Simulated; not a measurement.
# Ti3Al (P6_3/mmc): single point from a YAML input

Aim: a single point from a YAML input, for Ti3Al (P6_3/mmc), run from a script.

The COD entry's cell or inner coordinates are ideal or old and differ from later refinements, so a difference from it is no clean test against experiment.

Computed with an electronic-structure code through its Python package. Level of theory: DFT PBEsol, plane waves, PAW.

## (1) The system

The structure is hexagonal, space group P6_3/mmc (No. 194). Conventional cell: a = 5.764 Å, b = 5.764 Å, c = 4.664 Å, α = 90.00°, β = 90.00°, γ = 120.00°. Ti (site symmetry mm2) is surrounded by 4 Al at 2.86 to 2.88 Å and 8 Ti at 2.86 to 2.88 Å. Around Al (site symmetry -6m2) lie 12 Ti at 2.86 to 2.88 Å.

The script reads scf.yaml:

```yaml
crystal:
  lattice:
    - [5.764, 0.0, 0.0]
    - [-2.882, 4.99177, 0.0]
    - [0.0, 0.0, 4.664]
  atoms:
    - { symbol: Ti, position: [0.8333, 0.1667, 0.25] }
    - { symbol: Ti, position: [0.6666, 0.8333, 0.75] }
    - { symbol: Ti, position: [0.8333, 0.6666, 0.25] }
    - { symbol: Ti, position: [0.1667, 0.8333, 0.75] }
    - { symbol: Ti, position: [0.3334, 0.1667, 0.25] }
    - { symbol: Ti, position: [0.1667, 0.3334, 0.75] }
    - { symbol: Al, position: [0.333333, 0.666667, 0.25] }
    - { symbol: Al, position: [0.666667, 0.333333, 0.75] }
kpoints:
  mp_grid: { grid: [5, 5, 5] }
hamiltonian:
  xc: pbesol
scf:
  occupations: { method: fermi_dirac, width: 0.05 }
basis:
  ecutwfc: "420 eV"
output:
  forces: true
  stress: true
```

## (2) Script

The input, yaml_run.py:

```python
'''Run a YAML input for Ti3Al from Python.'''

import json
import warnings

import dft as az
import pandas as pd


def main() -> None:
    warnings.simplefilter('ignore', az.DeckWarning)

    planned = az.Session.from_deck('scf.yaml').plan(threads=1, pin='off')
    res = planned.execute()
    data = res.report

    n_atoms = len(data['lattice']['sites'])
    print('F =', round(data['free_energy_ev'], 4), 'eV for', n_atoms, 'atoms')
    print('E(sigma -> 0) =', round(data['energy_sigma0_ev'], 4), 'eV, TS =', round(data['entropy_ts_ev'], 5), 'eV')
    print('closed by', data['closed_by'], 'after', data['n_iterations'], 'iterations')

    # forces, one row an atom
    table = pd.DataFrame(data['forces_ev_ang'], columns=['fx', 'fy', 'fz'])
    table.insert(0, 'atom', [site['symbol'] for site in data['lattice']['sites']])
    print(table.round(4).to_string())

    print('energy terms (eV)')
    for term, value in data['components'].items():
        if abs(value) > 1e-9:
            print(f'  {term:26s} {value:16.5f}')

    keep = ['free_energy_ev', 'energy_sigma0_ev', 'fermi_energy_ev', 'n_iterations', 'converged', 'magnetization_mub', 'n_kpoints']
    with open('ti3al.json', 'w') as handle:
        json.dump({key: data[key] for key in keep}, handle, indent=1)


if __name__ == '__main__':
    main()
```

## (3) Launch

Command:

```bash
> python yaml_run.py
```

Log:

```text
F = -15894.6848 eV for 8 atoms
E(sigma -> 0) = -15894.6635 eV, TS = 0.04247 eV
closed by deck_thresholds after 7 iterations
  atom      fx      fy   fz
0   Ti -0.2612  0.1508  0.0
1   Ti -0.2612 -0.1508  0.0
2   Ti -0.0000 -0.3016  0.0
3   Ti  0.2612 -0.1508  0.0
4   Ti  0.2612  0.1508  0.0
5   Ti  0.0000  0.3016  0.0
6   Al  0.0000  0.0000  0.0
7   Al  0.0000 -0.0000  0.0
energy terms (eV)
  e_band                           -979.82817
  e_kinetic                        1680.39026
  e_local                         -5672.55815
  e_nonlocal                         78.35593
  e_hartree                        2376.57843
  e_xc                             -659.47163
  e_vxc                            -787.92081
  e_paw                           -7045.29896
  e_vpaw                          -1031.25002
  e_augmentation_tail                 0.00061
  e_ewald                         -6653.51338
  e_core_change                       0.87458
  e_smearing                         -0.04247
```

It took 5 s on 1 thread of Intel Xeon 6975P-C (Granite Rapids), shared host; peak memory 0.53 GiB.

File ti3al.json afterwards:

```json
{
 "free_energy_ev": -15894.684778058743,
 "energy_sigma0_ev": -15894.663542630034,
 "fermi_energy_ev": 11.959948068497697,
 "n_iterations": 7,
 "converged": true,
 "magnetization_mub": 0.0,
 "n_kpoints": 15
}
```

Lines on the test bed's own set-up are left out of the output.

## (4) What the engine kept of the run

The report of the run holds:

```csv
item,value
SCF cycles in all,7
k-points solved,15
plane waves,2667
bands,47
valence electrons,78
free energy (eV),-15894.68478
Fermi level (eV),11.960
"lowest empty less highest filled level on the mesh, by band count (eV)",-0.030
pressure (GPa; positive when compressed),-4.26
```

## (5) Summary of results

| quantity | value |
| --- | --- |
| free energy | -15894.6848 eV (-1986.8356 eV/atom) |
| gap on the mesh | none |
| pressure | -4.26 GPa |
| largest force | 0.302 eV/Å |

Filled and empty levels meet on the mesh: no gap at this level. The pressure of -4.3 GPa means that the cell would shrink if relaxed at this level. Forces reach 0.30 eV/Å, so the atoms aren't at rest. Notes:
- Spin is left out of this run.
- The energy terms are those on the plane-wave grid, with the one-centre PAW part apart; e_band, e_vxc and e_vpaw aren't summands of the total.
- The mesh is modest for a metal, so energies can be off by several to tens of meV an atom and pressures by half a GPa or more; differences at equal mesh fare better.
- Of the deposited cell: the entry's cell lengths or inner coordinates differ somewhat from later room-temperature determinations.
- Gaps and levels are Kohn-Sham values on a finite set of k-points.
